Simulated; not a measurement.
# CdTe: response to strain, part 2 of 2

CdTe is deformed so: equal xx and yy strain of +2 %. What stress and forces result, by LAPW, PAW and all-electron datasets made for the crystal?

DFT PBE; a Materials Project cell. «Crystal datasets» are all-electron PAW datasets made for this crystal. The steps go on from the part before.

### 5 All-electron PAW on datasets made for the crystal

The input, input.yaml:

```yaml
crystal:
  lattice:
    - [4.717161814, 0.0, 0.0]
    - [-2.358580907, 4.0851819647, 0.0]
    - [0.0, 0.0, 10.499976]
  atoms:
    - { symbol: Cd, position: [0.0, 0.493627, 0.6666666667] }
    - { symbol: Cd, position: [0.506373, 0.506373, 0.0] }
    - { symbol: Cd, position: [0.493627, 0.0, 0.3333333333] }
    - { symbol: Te, position: [0.0, 0.497123, 0.1666666667] }
    - { symbol: Te, position: [0.502877, 0.502877, 0.5] }
    - { symbol: Te, position: [0.497123, 0.0, 0.8333333333] }
kpoints:
  mp_grid: { grid: [9, 9, 4] }
scf:
  occupations: { method: fermi_dirac, width: 0.03 }
hamiltonian:
  xc: pbe
  pseudopotentials: { kind: all_electron, datasets: crystal }
output:
  forces: true
  stress: true
  eigenvalues: true
  efg: { contact_densities: true }
```

On the command line:

```sh
$ dft run input.yaml --threads 2 --pin off --max-ram 6144MiB --backend cpu --events-out ev --progress --plain --runs-dir out
```

Log:

```text
hamiltonian.pseudopotentials.datasets: crystal makes datasets for this crystal and solves the spheres of its atoms anew in each pass: cutoff 240.0 eV, the density's 960.0 eV; for an error of 0.50 meV an atom under PBE, 3.0 meV for the cell; an energy difference from a run of another recipe may be off by several times the error for the cell, under r2SCAN by more, where some 0.1 meV an atom stays at smaller errors; Cd in spheres of 1.376 Å, 12 of its electrons in bands, 8 on its site; Te in spheres of 1.376 Å, 6 of its electrons in bands, 10 on its site; only band paths and densities of states list, in semicore columns, the levels of the semicore shells that are solved separately: 4s of Cd, 4p of Cd, 4d of Te
Cd, Te: output.efg is read without spin–orbit coupling, which moves field gradients at and beside such atoms by some per cent and up to a factor of two; PAW files take it under magnetization.noncollinear and magnetization.spin_orbit
Engine: dft
Pseudopotentials: kind: all_electron
Pseudopotential: Cd, paw, valence charge 20, recommended cutoff 240 eV (normal), Koelling and Harmon's equation, gaussian nucleus
Pseudopotential: Te, paw, valence charge 16, recommended cutoff 240 eV (normal), Koelling and Harmon's equation, gaussian nucleus
Functional definition: PBE
  parameter kappa = 0.804
  parameter beta = 0.06672455060314922
  exchange = pbe_x(kappa = kappa, mu = beta*pi^2/3)
  correlation = pbe_c(beta = beta)
Crystal: 6 atoms, lattice volume = 202.339 Å³
Basis set: ecut = 240 eV, 1713 PW (Γ), exchange–correlation on 48×48×108 points (8 copies of the dense FFT grid, shifted against one another)
Bands: 33, of which v1, the nominal top of the filled ones, is band 27 counted from 1 (26 counted from 0)
Symmetry: 6 space group operations
Space group: P3121 (ITA 152), of the structure as read, at distance tolerance 5.9e-5 Å
k-points: 43 of 324 (time reversal used)
Non-local potential: Cd, projectors of the file, l = 0: 1, l = 1: 1, l = 2: 2
Non-local potential: Te, projectors of the file, l = 0: 1, l = 1: 1
PAW form: soft (Blöchl's): semilocal exchange-correlation on the pseudo side does not see the compensation charge
PAW one-centre angular grid: Cd, 590 points (default); XC on its mesh's 1869 points in the sphere
PAW one-centre angular grid: Te, 110 points (default); XC on its mesh's 1857 points in the sphere
Initial density: superposition of atomic densities (neutral atoms: chi_scale 0, normalization atom)
Initial wavefunctions: pseudopotential atomic-orbital guess
Functional: x = pbe(κ = 0.804, μ = 0.2195149727645171), c = pbe(β = 0.06672455060314922)
iter 1 solved again at ethr=4.61e-3 eV; its pass at ethr=1.00e-1 eV (dr2=2.49e0 eV) is discarded
SCF iter   1: F=—  HF=-1011362.301299 eV  |F-HF|=—  |Δ(HF+E_count)|=         —  Δρ=2.31e-2  dr2=2.50e0  ethr=4.61e-3  ⟨swp⟩=4.8  Hψ=7596  notcnv=0
preconditioner: auto → Resta (q_TF=auto, 2.189 Å⁻¹)  ε∞=5.5  [insulator: Δε(μ)=0.287 eV  Ē_g=9.033 eV  σ=0.030 eV  W_gap=0.98  n_scr=36 (ndim 8)  ℏωp=19.2 eV  f_vac=0.000  D(μ)=0.01/eV (n_scr^D=0)  ε∞_Penn≈5.5]
SCF iter   2: F=—  HF=-1011361.627395 eV  |F-HF|=—  |Δ(HF+E_count)|=   6.74e-1  Δρ=1.20e-2  dr2=5.11e-1  ethr=4.61e-3  ⟨swp⟩=3.0  Hψ=2926  notcnv=0  defer=2
iter 3 solved again at ethr=6.57e-5 eV; its pass at ethr=9.46e-4 eV (dr2=3.55e-2 eV) is discarded
SCF iter   3: F=—  HF=-1011361.518894 eV  |F-HF|=—  |Δ(HF+E_count)|=   1.09e-1  Δρ=3.80e-3  dr2=3.45e-2  ethr=6.57e-5  ⟨swp⟩=2.4  Hψ=6559  notcnv=0  defer=11
SCF iter   4: F=—  HF=-1011361.517447 eV  |F-HF|=—  |Δ(HF+E_count)|=   1.45e-3  Δρ=1.85e-3  dr2=4.96e-3  ethr=6.38e-5  ⟨swp⟩=3.3  Hψ=3626  notcnv=0  defer=9
SCF iter   5: F=—  HF=-1011361.522555 eV  |F-HF|=—  |Δ(HF+E_count)|=   5.11e-3  Δρ=5.10e-4  dr2=4.65e-4  ethr=9.19e-6  ⟨swp⟩=3.0  Hψ=2742  notcnv=0  defer=2
SCF iter   6: F=—  HF=-1011361.522711 eV  |F-HF|=—  |Δ(HF+E_count)|=   1.56e-4  Δρ=2.31e-4  dr2=1.06e-4  ethr=8.62e-7  ⟨swp⟩=2.1  Hψ=2980  notcnv=0  defer=1
SCF iter   7: F=—  HF=-1011361.522775 eV  |F-HF|=—  |Δ(HF+E_count)|=   6.33e-5  Δρ=3.88e-5  dr2=2.51e-6  ethr=1.95e-7  ⟨swp⟩=3.0  Hψ=2960  notcnv=0  defer=1
SCF iter   8: F=—  HF=-1011361.522785 eV  |F-HF|=—  |Δ(HF+E_count)|=   1.04e-5  Δρ=1.41e-5  dr2=4.73e-7  ethr=4.64e-9  ⟨swp⟩=3.0  Hψ=3618  notcnv=0  defer=1
SCF iter   9: F=-1011361.522785 eV  HF=-1011361.522785 eV  |F-HF|=1.96e-8  |Δ(HF+E_count)|=   2.00e-7  Δρ=2.13e-6  dr2=1.04e-8  ethr=8.76e-10  ⟨swp⟩=3.0  Hψ=3289  notcnv=0  defer=1
SCF 1 converged in 9 iterations: F = -1011361.522785 eV  dr2 = 1.04e-8
  Residual-converged pass: ⟨swp⟩=3.8  Hψ=3458  notcnv=0  max |occ|·‖R‖ = 6.6e-6 eV (tolerance 6.7e-6 eV)  dr2=1.02e-8  dr2_onsite=7.73e-9  max |Δocc| = 3.4e-11
SCF converged after 9 iterations
Free energy (F): -1011361.522785 eV
Harris-Foulkes:  -1011361.522785 eV  (|F-HF|=1.96e-8)
Internal energy: -1011361.522216 eV  (E = F + TS)
E sigma→0 (E₀):  -1011361.522501 eV
Entropy (-TS):   -0.000569 eV (-0.095 meV/atom)
Past the cutoff: the bands carry plane waves up to 1.75 times it, of which those up to 1.5 times it add -0.000375 eV an atom, each by itself; the spheres take 0.000417 eV an atom off the energy for waves past 1.75 times it
By the cutoff:   a pressure is off by up to 0.007 GPa (1.2 times the spheres' own share and the shells' term, over an atom's volume, and 0.004 GPa: a bound that held against runs at twice the plane waves)
Past the cutoffs: a stress includes 0.0018 GPa for waves and charges beyond them, in addition to the slope of what the spheres take
In the spheres:  the bands' charges fall short by 4.2e-6 e at most (sound up to 1e-3), those of shells solved beside the bands by 3.5e-7 e (sound up to 5e-4)
Fermi energy:    9.100662 eV
--- Per-component energies (eV) ---
  The terms above E_closure are by the made datasets' own strengths, without shells solved beside the bands.
--- Forces (eV/Å), atoms counted from 1 ---
  atom   1  Cd    -0.00113987     0.00197431     0.00000000
  atom   2  Cd    -0.00113987    -0.00197431    -0.00000000
  atom   3  Cd     0.00227973     0.00000000    -0.00000000
  atom   4  Te    -0.00618331     0.01070980     0.00000000
  atom   5  Te    -0.00618331    -0.01070980    -0.00000000
  atom   6  Te     0.01236661     0.00000000    -0.00000000
  max |Σ_I F_I| component: 1.39e-17 eV/Å
--- Stress (GPa, compression-positive) ---
       -1.616417       0.000000      -0.000000
        0.000000      -1.616417       0.000000
       -0.000000       0.000000      -1.295373
  P = ⅓ Tr σ = -1.5094 GPa (-15.094 kbar)
  It holds what live shells' own plane waves past their cutoff add
--- PAW observables at the nuclei: V_zz in 10²¹ V/m², potentials from the cell's mean, atoms counted from 1 ---
  atom   1  Cd V_zz =    +6.511207   η = 0.6309   by run symmetry: allowed
            electrostatic potential = -7704.359349 V   contact ρ = 1035901.770485 e/Å³
  atom   2  Cd V_zz =    +6.511207   η = 0.6309   by run symmetry: allowed
            electrostatic potential = -7704.359349 V   contact ρ = 1035901.770485 e/Å³
  atom   3  Cd V_zz =    +6.511207   η = 0.6309   by run symmetry: allowed
            electrostatic potential = -7704.359349 V   contact ρ = 1035901.770484 e/Å³
  atom   4  Te V_zz =   -13.456044   η = 0.7748   by run symmetry: allowed
            electrostatic potential = -8646.559974 V   contact ρ = 1468570.769995 e/Å³
  atom   5  Te V_zz =   -13.456044   η = 0.7748   by run symmetry: allowed
            electrostatic potential = -8646.559974 V   contact ρ = 1468570.769995 e/Å³
  atom   6  Te V_zz =   -13.456044   η = 0.7748   by run symmetry: allowed
            electrostatic potential = -8646.559973 V   contact ρ = 1468570.769973 e/Å³
--- Band table (eV; the first three rows and the last of 43) ---
  k-point 0: bands = ["-2.0459", "-1.4916", "-1.4916", "0.7021", "0.7021", "0.8286", "0.8434", "0.8434", "0.8793", "0.8807", "0.9058", "0.9058", "0.9175", "0.9254", "0.9254", "0.9739", "1.0698", "1.0698", "5.4068", "5.4068", "7.2563", "8.4553", "8.4553", "8.4795", "8.4795", "8.6528", "8.8928", "9.0612", "11.3710", "11.3710"]
  k-point 1: bands = ["-2.0013", "-1.6908", "-1.3346", "0.6625", "0.7586", "0.8295", "0.8306", "0.8489", "0.8634", "0.8819", "0.8973", "0.9090", "0.9118", "0.9163", "0.9450", "0.9789", "1.0240", "1.1267", "4.8670", "6.1758", "7.3494", "8.0107", "8.0246", "8.4608", "8.5177", "8.6334", "8.8312", "9.8600", "11.0971", "11.5159"]
  k-point 2: bands = ["-1.8749", "-1.8749", "-1.2746", "0.6483", "0.8179", "0.8179", "0.8231", "0.8387", "0.8387", "0.8885", "0.8885", "0.9113", "0.9113", "0.9139", "0.9523", "0.9950", "0.9950", "1.1556", "4.6683", "7.0735", "7.0735", "7.6162", "7.6162", "8.4574", "8.5770", "8.5770", "8.9815", "10.5934", "10.5934", "11.5772"]
  k-point 42: bands = ["-1.4444", "-1.4384", "-1.4384", "0.7258", "0.8531", "0.8531", "0.8658", "0.8658", "0.8684", "0.8939", "0.9313", "0.9313", "0.9498", "0.9498", "0.9622", "1.1628", "1.3241", "1.3241", "4.5582", "5.5311", "5.5311", "6.6572", "6.6572", "6.8146", "6.8146", "7.7239", "8.5004", "11.4683", "11.4683", "11.7796"]
```

It took 25 s on 2 threads of Intel Xeon Platinum 8488C (Sapphire Rapids), shared host; peak memory 1.2 GiB.


### 6 Stress and forces compared

Stress (GPa, compression positive):

| method | xx | yy | zz | yz | xz | xy |
| --- | --- | --- | --- | --- | --- | --- |
| LAPW | -1.62 | -1.62 | -1.30 | 0.00 | 0.00 | 0.00 |
| PAW | -1.63 | -1.63 | -1.31 | 0.00 | 0.00 | 0.00 |
| crystal datasets | -1.62 | -1.62 | -1.30 | 0.00 | 0.00 | 0.00 |

Forces (eV/Å):

| atom | LAPW x | LAPW y | LAPW z | PAW x | PAW y | PAW z | crystal datasets x | crystal datasets y | crystal datasets z |
| --- | --- | --- | --- | --- | --- | --- | --- | --- | --- |
| Cd1 | -0.001 | 0.002 | 0.000 | -0.001 | 0.002 | 0.000 | -0.001 | 0.002 | 0.000 |
| Cd2 | -0.001 | -0.002 | 0.000 | -0.001 | -0.002 | 0.000 | -0.001 | -0.002 | 0.000 |
| Cd3 | 0.002 | 0.000 | 0.000 | 0.002 | 0.000 | 0.000 | 0.002 | 0.000 | 0.000 |
| Te4 | -0.006 | 0.011 | 0.000 | -0.006 | 0.011 | 0.000 | -0.006 | 0.011 | 0.000 |
| Te5 | -0.006 | -0.011 | 0.000 | -0.006 | -0.011 | 0.000 | -0.006 | -0.011 | 0.000 |
| Te6 | 0.012 | 0.000 | 0.000 | 0.012 | 0.000 | 0.000 | 0.012 | 0.000 | 0.000 |

```
          method  pressure (GPa)  largest force (eV/Å)  Vzz Cd1 (10²¹ V/m²)  Vzz Te4 (10²¹ V/m²)  SCF cycles, all passes
            LAPW           -1.51                 0.012                    –                    –                       9
             PAW           -1.52                 0.012                 6.45               -13.66                       7
crystal datasets           -1.51                 0.012                 6.51               -13.46                       9
```

### 7 Outcome

This closing draws on all 2 parts.

| quantity | value |
| --- | --- |
| pressure | LAPW -1.51, PAW -1.52, crystal datasets -1.51 GPa |
| largest shear or deviatoric stress (LAPW) | 0.21 GPa |

What this shows: The largest part of the stress beyond the pressure is 0.21 GPa in size, in the zz component; the atoms are carried along and not relaxed. No run of the undeformed cell stands beside it, so the pressure holds what the given cell had before the change. PAW: stress within 0.01 GPa of LAPW. Crystal datasets: stress within 0.01 GPa of LAPW. Spin-orbit coupling is left out, though the cell holds Te; in elements this heavy it can shift bands and gaps by tenths of an eV.
